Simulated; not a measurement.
Task: a comparison of magnetic orders of Ni3Bi, space group Pm-3m, with the Python package of the program (0.2.0). Give the script and its output. Settings (first run): PBE, PAW, cutoff 80 eV, 3×6×6 k-points, Fermi-Dirac smearing of 0.1 eV, collinear spin.

```xyz
4
Lattice="3.8220 0.0000 0.0000 0.0000 3.8220 0.0000 0.0000 0.0000 3.8220" Properties=species:S:1:pos:R:3 pbc="T T T"
Ni    0.0000    1.9110    1.9110
Ni    1.9110    0.0000    1.9110
Ni    1.9110    1.9110    0.0000
Bi    0.0000    0.0000    0.0000
```

`ni3bi.py`:
```python
# -*- coding: utf-8 -*-
"""Ferro, antiferro and non-magnetic states of Ni3Bi."""

import dft
import numpy as np


def count_gap(report):
    # lowest empty less highest filled band, counting bands; zero where they overlap
    return max(report.get("gap_by_band_count_ev") or 0.0, 0.0)

CELL = [
    (7.64401, 0.0, 0.0),
    (0.0, 3.82201, 0.0),
    (0.0, 0.0, 3.82201),
]
ATOMS = [
    ("Ni", (0.0, 0.5, 0.5)),
    ("Ni", (0.25, 0.0, 0.5)),
    ("Ni", (0.25, 0.5, 0.0)),
    ("Bi", (0.0, 0.0, 0.0)),
    ("Ni", (0.5, 0.5, 0.5)),
    ("Ni", (0.75, 0.0, 0.5)),
    ("Ni", (0.75, 0.5, 0.0)),
    ("Bi", (0.5, 0.0, 0.0)),
]


def ordered(moments):
    crystal = dft.Crystal(lattice=dft.Lattice.of(CELL))
    for (symbol, position), moment in zip(ATOMS, moments):
        crystal = crystal.atom(symbol, position, moment=moment or None)
    return crystal


def main():
    # starting moments in muB, one an atom
    orders = {
        "FM": [1.8, 1.8, 1.8, 0, 1.8, 1.8, 1.8, 0],
        "AFM": [1.8, 1.8, 1.8, 0, -1.8, -1.8, -1.8, 0],
        "AFM-alternating": [1.8, -1.8, 1.8, 0, -1.8, 1.8, -1.8, 0],
        "ferri": [1.8, 1.8, 1.8, 0, 1.8, 1.8, -1.8, 0],
    }

    rows = []
    for label, moments in orders.items():
        calc = (
            ordered(moments).calculation()
            .functional("PBE")
            .basis(80)
            .kpoints(length=22)
            .occupations("fermi_dirac", width=0.1)
            .scf(max_iterations=60)
            .spin("collinear")
            .band_table()
        )
        summary = calc.run(threads=1, pin="off").report
        rows.append((label, summary["free_energy_ev"], summary["magnetization_mub"], summary["absolute_magnetization_mub"], max(abs(m) for m in summary["site_moments_mub"]), count_gap(summary)))
        print(label, "site moments:", [round(m, 2) for m in summary["site_moments_mub"]])

    lowest = min(row[1] for row in rows)
    rows = [(row[0], 1000 * (row[1] - lowest) / 6, *row[2:]) for row in sorted(rows, key=lambda row: row[1])]
    for row in rows:
        print("; ".join(f"{name} = {round(v, 4) if isinstance(v, float) else v}" for name, v in zip(["order", "meV/magnetic atom", "net muB", "absolute muB", "largest site muB", "gap by band count eV"], row)))
    print("lowest of these starts:", rows[0][0])


if __name__ == "__main__":
    main()
```

```console
$ python ni3bi.py
DeckWarning: basis.ecutwfc = 80 eV is below the records' recommended 420 eV, and the density's cutoff is lower with it unless basis.ecutrho_ratio is high enough to keep the records' density cutoff: compare with a run at a higher cutoff
DeckWarning: basis.ecutrho_ratio 4 (ecutrho = 320 eV, dense FFT grid 24×12×12): the grid does not resolve the core-correction charge of Bi (measure 0.59 e/Å^2.5), Ni (0.34); warned from 0.08. The energy and each atom's force then go with where the atoms sit on the grid: on a 12-atom cubic HfO2 cell under PBE a rigid [...]
RunWarning: the starting moments were not kept: the SCF closed with an absolute magnetisation of 7.9e-6 μB, where they sum to 10.8 μB in size (6 sites). That is at most 0.1 of that sum. Measured as dr2_m measures the in/out step, that magnetisation stands 2.6e-12 eV from none, at or under the dr2_threshold of 1.0e-7 [...]
FM site moments: [0.0, 0.0, 0.0, -0.0, 0.0, 0.0, 0.0, -0.0]
AFM site moments: [0.0, -0.0, -0.0, -0.0, -0.0, 0.0, 0.0, 0.0]
AFM-alternating site moments: [-0.0, -0.0, 0.0, 0.0, 0.0, 0.0, -0.0, -0.0]
ferri site moments: [0.0, 0.0, 0.0, -0.0, 0.0, 0.0, 0.0, -0.0]
order = AFM; meV/magnetic atom = 0.0; net muB = 0.0; absolute muB = 0.0; largest site muB = 0.0; gap by band count eV = 0.0
order = ferri; meV/magnetic atom = 0.0; net muB = 0.0; absolute muB = 0.0; largest site muB = 0.0; gap by band count eV = 0.0
order = FM; meV/magnetic atom = 0.0; net muB = 0.0; absolute muB = 0.0; largest site muB = 0.0; gap by band count eV = 0.0
order = AFM-alternating; meV/magnetic atom = 0.0; net muB = 0.0; absolute muB = 0.0; largest site muB = 0.0; gap by band count eV = 0.0
lowest of these starts: AFM
```
(Warnings from the package without file and line, shortened, repeats left out.)

Notes:
- The input holds a mistake (the plane-wave cutoff is far below what the potentials need), so what it prints is no property of Ni3Bi.
- The SCF didn't keep the moments it started from (some shrank, vanished or turned); what is printed is the state reached.
- The mesh is modest for a metal, so energies can be off by several to tens of meV an atom and pressures by half a GPa or more; differences at equal mesh fare better.
- A gap by band count of zero or less means overlapping bands, a metal.
- This cell is a computed structure, which may not be the phase found in nature.
- Levels are Kohn-Sham eigenvalues on this mesh, without spin-orbit coupling.
- Each row is the state reached from that start at the given structure, not necessarily the lowest of its order; other orders weren't tried.
- Run time: 2.4 min on 1 thread of Arm Neoverse V1, on a shared host, peak memory 0.46 GiB.
